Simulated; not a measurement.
# SbH2Et (C2H7Sb): Born-Oppenheimer dynamics

What does SbH2Et (C2H7Sb) do in its first 8 fs with a Nosé-Hoover thermostat, with the temperature set to 700 K?

Program: an electronic-structure code, Gaussian basis. Level of theory: BLYP/def2-SVP. These are calculated values, not measurements.

6 further runs of the same task are left out: 1 that didn't finish, 5 set aside as unsound or not needed.

## Step 1: The relaxed structure

An earlier PBE0-D4/def2-SVP relaxation fixed the geometry. Sb takes the def2 core potential; no spin-orbit term is included.

10 atoms, charge 0, spin multiplicity 1.

Atoms are counted from 1 here; the program's logs count them from 0.

Bond lengths: Sb1–H2 1.719 Å, Sb1–H3 1.719 Å, Sb1–C4 2.191 Å, C4–C5 1.519 Å, C4–H6 1.101 Å, C4–H7 1.099 Å, C5–H8 1.103 Å, C5–H9 1.102 Å, C5–H10 1.102 Å. Angles: H2–Sb1–H3 91.2°, H2–Sb1–C4 93.9°, H3–Sb1–C4 93.3°, Sb1–C4–C5 112.4°, Sb1–C4–H6 106.1°, Sb1–C4–H7 107.8°, C5–C4–H6 111.2°, C5–C4–H7 111.7°, H6–C4–H7 107.3°, C4–C5–H8 111.2°, C4–C5–H9 112.0°, C4–C5–H10 111.8°, H8–C5–H9 107.1°, H8–C5–H10 107.1°, H9–C5–H10 107.3°.

## Step 2: The run

Contents of in.yaml:

```yaml
crystal:
  periodic: [false, false, false]
  atoms:
    - {symbol: Sb, position_ang: [1.164060, 1.352611, 0.704543]}
    - {symbol: H, position_ang: [2.405179, 1.531939, -0.470677]}
    - {symbol: H, position_ang: [0.135276, 2.420921, -0.165266]}
    - {symbol: C, position_ang: [0.321154, -0.434069, -0.242546]}
    - {symbol: C, position_ang: [-1.064307, -0.768848, 0.282756]}
    - {symbol: H, position_ang: [1.031863, -1.250955, -0.040562]}
    - {symbol: H, position_ang: [0.314267, -0.267162, -1.329093]}
    - {symbol: H, position_ang: [-1.453884, -1.691390, -0.178790]}
    - {symbol: H, position_ang: [-1.065634, -0.926198, 1.373498]}
    - {symbol: H, position_ang: [-1.787973, 0.033151, 0.066136]}
basis:
  gaussian: {orbitals: def2-SVP}
hamiltonian: {xc: {name: BLYP}}
md: {timestep: 0.5 fs, n_steps: 15, ensemble: nvt_nose_hoover, temperature: 700, initial_velocities: maxwell_boltzmann, seed: 358}
scf: {omitted_lower_state_checks: [starts]}
```

The run is started by

```
$ dft run in.yaml --threads 2 --pin off --events-out ev --progress --plain --max-ram 4352MiB
```

What it wrote:

```text
Functional definition: BLYP
  name "BLYP"
  cite "Becke, Phys. Rev. A 38, 3098 (1988) doi:10.1103/PhysRevA.38.3098"
  cite "Lee, Yang & Parr, Phys. Rev. B 37, 785 (1988) doi:10.1103/PhysRevB.37.785"
  parameter beta = 0.0042
  parameter a = 0.04918
  parameter b = 0.132
  parameter c = 0.2533
  parameter d = 0.349
  exchange = b88_x(beta = beta)
  correlation = lyp_c(a = a, b = b, c = c, d = d)
these checks for a lower state are left out or cut short: starts
1038 factors; their error is unknown
mean field evaluation 1: about -8709.3644 eV, gradient 6.4e1 eV
mean field evaluation 2: about -8673.0616 eV, gradient 1.2e2 eV
mean field evaluation 4: about -8720.1968 eV, gradient 9.8e0 eV
mean field evaluation 8: about -8720.5268 eV, gradient 1.4e-1 eV
mean field evaluation 16: about -8720.4957 eV, gradient 1.9e-4 eV
mean field -8720.49571260 eV, -320.4723064739 hartree, gradient 2.3e-5 eV, S^2 0.000000; 0 other end points of the search recorded, 0 dependent functions left out
the calculation of the forces begins
reference -8720.49602937 eV, -320.4723181149 hartree; 21, 21 occupied and 68, 68 virtual orbitals, 1038 factors
md step     0: t =     0.00 fs  T =   700.0 K  F+E_penalty+E_count = -8720.49571260 eV  E_kin = 0.723856 eV  conserved = -8719.77185661 eV  (25 SCF iters)
these checks for a lower state are left out or cut short: starts, cluster_reference, orbital_swaps, neighbouring_geometries, increment
1038 factors; their error is unknown
mean field -8720.48136013 eV, -320.4717790304 hartree, gradient 2.1e-5 eV, S^2 0.000000; 0 other end points of the search recorded, 0 dependent functions left out
the calculation of the forces begins
reference -8720.48167616 eV, -320.4717906442 hartree; 21, 21 occupied and 68, 68 virtual orbitals, 1038 factors
md step     1: t =     0.50 fs  T =   686.5 K  F+E_penalty+E_count = -8720.48136013 eV  E_kin = 0.709920 eV  conserved = -8719.77144030 eV  (28 SCF iters)
these checks for a lower state are left out or cut short: starts, cluster_reference, orbital_swaps, neighbouring_geometries, increment
1038 factors; their error is unknown
mean field evaluation 32: about -8720.4371 eV, gradient 2.2e-5 eV
mean field -8720.43714358 eV, -320.4701541019 hartree, gradient 2.2e-5 eV, S^2 0.000000; 0 other end points of the search recorded, 0 dependent functions left out
the calculation of the forces begins
reference -8720.43745902 eV, -320.4701656940 hartree; 21, 21 occupied and 68, 68 virtual orbitals, 1038 factors
md step     2: t =     1.00 fs  T =   644.6 K  F+E_penalty+E_count = -8720.43714358 eV  E_kin = 0.666557 eV  conserved = -8719.77058798 eV  (28 SCF iters)
these checks for a lower state are left out or cut short: starts, cluster_reference, orbital_swaps, neighbouring_geometries, increment
1038 factors; their error is unknown
mean field -8720.37593874 eV, -320.4679048655 hartree, gradient 2.2e-5 eV, S^2 0.000000; 0 other end points of the search recorded, 0 dependent functions left out
the calculation of the forces begins
reference -8720.37625379 eV, -320.4679164433 hartree; 21, 21 occupied and 68, 68 virtual orbitals, 1038 factors
md step     3: t =     1.50 fs  T =   586.4 K  F+E_penalty+E_count = -8720.37593874 eV  E_kin = 0.606346 eV  conserved = -8719.76959684 eV  (28 SCF iters)
these checks for a lower state are left out or cut short: starts, cluster_reference, orbital_swaps, neighbouring_geometries, increment
1038 factors; their error is unknown
mean field -8720.31298106 eV, -320.4655912133 hartree, gradient 2.3e-5 eV, S^2 0.000000; 0 other end points of the search recorded, 0 dependent functions left out
the calculation of the forces begins
reference -8720.31329590 eV, -320.4656027838 hartree; 21, 21 occupied and 68, 68 virtual orbitals, 1038 factors
md step     4: t =     2.00 fs  T =   526.3 K  F+E_penalty+E_count = -8720.31298106 eV  E_kin = 0.544237 eV  conserved = -8719.76875584 eV  (28 SCF iters)
these checks for a lower state are left out or cut short: starts, cluster_reference, orbital_swaps, neighbouring_geometries, increment
1038 factors; their error is unknown
mean field -8720.26136177 eV, -320.4636942397 hartree, gradient 2.4e-5 eV, S^2 0.000000; 0 other end points of the search recorded, 0 dependent functions left out
the calculation of the forces begins
reference -8720.26167657 eV, -320.4637058081 hartree; 21, 21 occupied and 68, 68 virtual orbitals, 1038 factors
md step     5: t =     2.50 fs  T =   476.9 K  F+E_penalty+E_count = -8720.26136177 eV  E_kin = 0.493129 eV  conserved = -8719.76825860 eV  (28 SCF iters)
these checks for a lower state are left out or cut short: starts, cluster_reference, orbital_swaps, neighbouring_geometries, increment
1038 factors; their error is unknown
mean field -8720.22895258 eV, -320.4625032239 hartree, gradient 2.4e-5 eV, S^2 0.000000; 0 other end points of the search recorded, 0 dependent functions left out
the calculation of the forces begins
reference -8720.22926743 eV, -320.4625147944 hartree; 21, 21 occupied and 68, 68 virtual orbitals, 1038 factors
md step     6: t =     3.00 fs  T =   445.7 K  F+E_penalty+E_count = -8720.22895258 eV  E_kin = 0.460841 eV  conserved = -8719.76815706 eV  (28 SCF iters)
these checks for a lower state are left out or cut short: starts, cluster_reference, orbital_swaps, neighbouring_geometries, increment
1038 factors; their error is unknown
mean field evaluation 64: about -8720.2175 eV, gradient 8.8e-5 eV
mean field -8720.21749277 eV, -320.4620820837 hartree, gradient 2.5e-5 eV, S^2 0.000000; 0 other end points of the search recorded, 0 dependent functions left out
the calculation of the forces begins
reference -8720.21780777 eV, -320.4620936595 hartree; 21, 21 occupied and 68, 68 virtual orbitals, 1038 factors
md step     7: t =     3.50 fs  T =   434.4 K  F+E_penalty+E_count = -8720.21749277 eV  E_kin = 0.449188 eV  conserved = -8719.76837741 eV  (28 SCF iters)
these checks for a lower state are left out or cut short: starts, cluster_reference, orbital_swaps, neighbouring_geometries, increment
1038 factors; their error is unknown
mean field -8720.22361374 eV, -320.4623070250 hartree, gradient 2.6e-5 eV, S^2 0.000000; 0 other end points of the search recorded, 0 dependent functions left out
the calculation of the forces begins
reference -8720.22392896 eV, -320.4623186092 hartree; 21, 21 occupied and 68, 68 virtual orbitals, 1038 factors
md step     8: t =     4.00 fs  T =   439.9 K  F+E_penalty+E_count = -8720.22361374 eV  E_kin = 0.454933 eV  conserved = -8719.76878909 eV  (29 SCF iters)
these checks for a lower state are left out or cut short: starts, cluster_reference, orbital_swaps, neighbouring_geometries, increment
1038 factors; their error is unknown
mean field -8720.24080216 eV, -320.4629386879 hartree, gradient 2.6e-5 eV, S^2 0.000000; 0 other end points of the search recorded, 0 dependent functions left out
the calculation of the forces begins
reference -8720.24111769 eV, -320.4629502834 hartree; 21, 21 occupied and 68, 68 virtual orbitals, 1038 factors
md step     9: t =     4.50 fs  T =   456.1 K  F+E_penalty+E_count = -8720.24080216 eV  E_kin = 0.471679 eV  conserved = -8719.76927598 eV  (28 SCF iters)
these checks for a lower state are left out or cut short: starts, cluster_reference, orbital_swaps, neighbouring_geometries, increment
1038 factors; their error is unknown
mean field -8720.26125746 eV, -320.4636904061 hartree, gradient 2.7e-5 eV, S^2 0.000000; 0 other end points of the search recorded, 0 dependent functions left out
the calculation of the forces begins
reference -8720.26157335 eV, -320.4637020152 hartree; 21, 21 occupied and 68, 68 virtual orbitals, 1038 factors
md step    10: t =     5.00 fs  T =   475.5 K  F+E_penalty+E_count = -8720.26125746 eV  E_kin = 0.491702 eV  conserved = -8719.76976310 eV  (28 SCF iters)
these checks for a lower state are left out or cut short: starts, cluster_reference, orbital_swaps, neighbouring_geometries, increment
1038 factors; their error is unknown
mean field -8720.27720614 eV, -320.4642765095 hartree, gradient 2.7e-5 eV, S^2 0.000000; 0 other end points of the search recorded, 0 dependent functions left out
the calculation of the forces begins
reference -8720.27752245 eV, -320.4642881337 hartree; 21, 21 occupied and 68, 68 virtual orbitals, 1038 factors
md step    11: t =     5.50 fs  T =   490.6 K  F+E_penalty+E_count = -8720.27720614 eV  E_kin = 0.507283 eV  conserved = -8719.77019637 eV  (30 SCF iters)
these checks for a lower state are left out or cut short: starts, cluster_reference, orbital_swaps, neighbouring_geometries, increment
1038 factors; their error is unknown
mean field evaluation 96: about -8720.3088 eV, gradient 1.4e0 eV
mean field -8720.28192528 eV, -320.4644499348 hartree, gradient 7.5e-6 eV, S^2 0.000000; 0 other end points of the search recorded, 0 dependent functions left out
the calculation of the forces begins
reference -8720.28224202 eV, -320.4644615748 hartree; 21, 21 occupied and 68, 68 virtual orbitals, 1038 factors
md step    12: t =     6.00 fs  T =   494.9 K  F+E_penalty+E_count = -8720.28192528 eV  E_kin = 0.511772 eV  conserved = -8719.77050073 eV  (30 SCF iters)
these checks for a lower state are left out or cut short: starts, cluster_reference, orbital_swaps, neighbouring_geometries, increment
1038 factors; their error is unknown
mean field -8720.27102658 eV, -320.4640494150 hartree, gradient 7.7e-6 eV, S^2 0.000000; 0 other end points of the search recorded, 0 dependent functions left out
the calculation of the forces begins
reference -8720.27134377 eV, -320.4640610712 hartree; 21, 21 occupied and 68, 68 virtual orbitals, 1038 factors
md step    13: t =     6.50 fs  T =   484.4 K  F+E_penalty+E_count = -8720.27102658 eV  E_kin = 0.500895 eV  conserved = -8719.77056005 eV  (31 SCF iters)
these checks for a lower state are left out or cut short: starts, cluster_reference, orbital_swaps, neighbouring_geometries, increment
1038 factors; their error is unknown
mean field -8720.24423983 eV, -320.4630650199 hartree, gradient 7.8e-6 eV, S^2 0.000000; 0 other end points of the search recorded, 0 dependent functions left out
the calculation of the forces begins
reference -8720.24455744 eV, -320.4630766918 hartree; 21, 21 occupied and 68, 68 virtual orbitals, 1038 factors
md step    14: t =     7.00 fs  T =   458.9 K  F+E_penalty+E_count = -8720.24423983 eV  E_kin = 0.474501 eV  conserved = -8719.77025283 eV  (30 SCF iters)
these checks for a lower state are left out or cut short: starts, cluster_reference, orbital_swaps, neighbouring_geometries, increment
1038 factors; their error is unknown
mean field -8720.20709250 eV, -320.4616998807 hartree, gradient 7.9e-6 eV, S^2 0.000000; 0 other end points of the search recorded, 0 dependent functions left out
the calculation of the forces begins
reference -8720.20741047 eV, -320.4617115660 hartree; 21, 21 occupied and 68, 68 virtual orbitals, 1038 factors
these checks for a lower state are left out or cut short: starts
1038 factors; their error is unknown
mean field -8720.20709250 eV, -320.4616998807 hartree, gradient 1.6e-5 eV, S^2 0.000000; 0 other end points of the search recorded, 0 dependent functions left out
the calculation of the forces begins
reference -8720.20741047 eV, -320.4617115660 hartree; 21, 21 occupied and 68, 68 virtual orbitals, 1038 factors
md step    15: t =     7.50 fs  T =   423.7 K  F+E_penalty+E_count = -8720.20709250 eV  E_kin = 0.438137 eV  conserved = -8719.76955811 eV  (11 SCF iters)
Total energy: -8720.20741047 eV, -320.4617115660 hartree
Atom 0 at     1.174844     1.364719     0.710255 Å, force    -0.497512     0.181109    -0.730124 eV/Å
Atom 1 at     2.264826     1.663812    -0.627178 Å, force     0.105960    -0.084088     0.126524 eV/Å
Atom 2 at    -0.049436     2.293660    -0.265889 Å, force     0.458554    -0.303348     0.590849 eV/Å
Atom 3 at     0.321738    -0.509525    -0.250612 Å, force    -0.885754     0.169224     1.679828 eV/Å
Atom 4 at    -1.127421    -0.795799     0.286390 Å, force     0.118985    -0.551155    -1.894296 eV/Å
Atom 5 at     0.924404    -1.409314    -0.185794 Å, force     0.767901    -0.446585     0.479780 eV/Å
Atom 6 at     0.330937    -0.247550    -1.279888 Å, force    -0.298170     0.397157    -1.547078 eV/Å
Atom 7 at    -1.506961    -1.691758    -0.349370 Å, force     0.221213     0.814861     1.050030 eV/Å
Atom 8 at    -1.156047    -1.065859     1.382107 Å, force    -0.219270     0.398870    -0.679196 eV/Å
Atom 9 at    -1.786202     0.064998    -0.055956 Å, force     0.228093    -0.576044     0.923683 eV/Å
Dipole moment:    -0.022612    -0.169577     0.032311 e Å
Checks for a lower state left out: starts
```

Run time: 23 s. Hardware: 2 threads of Arm Neoverse V1, shared host.

## Step 3: The trajectory

Step by step, with energies from the first frame:

| time (fs) | T (K) | potential (meV) | conserved (meV) | C4–H7 (Å) |
| --- | --- | --- | --- | --- |
| 0.0 | 700 | 0.0 | 0.00 | 1.099 |
| 0.5 | 687 | 14.4 | 0.42 | 1.121 |
| 1.0 | 645 | 58.6 | 1.27 | 1.141 |
| 1.5 | 586 | 119.8 | 2.26 | 1.159 |
| 2.0 | 526 | 182.7 | 3.10 | 1.173 |
| 2.5 | 477 | 234.4 | 3.60 | 1.183 |
| 3.0 | 446 | 266.8 | 3.70 | 1.188 |
| 3.5 | 434 | 278.2 | 3.48 | 1.189 |
| 4.0 | 440 | 272.1 | 3.07 | 1.184 |
| 4.5 | 456 | 254.9 | 2.58 | 1.174 |
| 5.0 | 475 | 234.5 | 2.09 | 1.160 |
| 5.5 | 491 | 218.5 | 1.66 | 1.142 |
| 6.0 | 495 | 213.8 | 1.36 | 1.122 |
| 6.5 | 484 | 224.7 | 1.30 | 1.101 |
| 7.0 | 459 | 251.5 | 1.60 | 1.080 |
| 7.5 | 424 | 288.6 | 2.30 | 1.062 |

Positions (Å) and forces (eV/Å) at 7.5 fs:

```xyz
10

Sb    1.175    1.365    0.710   -0.498    0.181   -0.730
H     2.265    1.664   -0.627    0.106   -0.084    0.127
H    -0.049    2.294   -0.266    0.459   -0.303    0.591
C     0.322   -0.510   -0.251   -0.886    0.169    1.680
C    -1.127   -0.796    0.286    0.119   -0.551   -1.894
H     0.924   -1.409   -0.186    0.768   -0.447    0.480
H     0.331   -0.248   -1.280   -0.298    0.397   -1.547
H    -1.507   -1.692   -0.349    0.221    0.815    1.050
H    -1.156   -1.066    1.382   -0.219    0.399   -0.679
H    -1.786    0.065   -0.056    0.228   -0.576    0.924
```

## Step 4: Outcome

```
                              quantity                          value
                                length             15 steps of 0.5 fs
     temperature, first and last frame                     700, 424 K
              temperature, second half  mean 465 K, from 424 to 495 K
                swing of the potential                        289 meV
largest change of the conserved energy                       3.70 meV
                        range of C4–H7               1.062 to 1.189 Å
```

What this shows: From 700 K at the start the temperature swings between 424 and 700 K: with 10 atoms it has no steady value yet; starting near a minimum, about half of the kinetic energy flows into the potential. The conserved energy moves by 3.70 meV, 1.3 % of the potential's swing, so the step is short enough for this stretch. C4–H7 swings most, by 0.13 Å; no bond breaks. A run of 8 fs gives no averages.
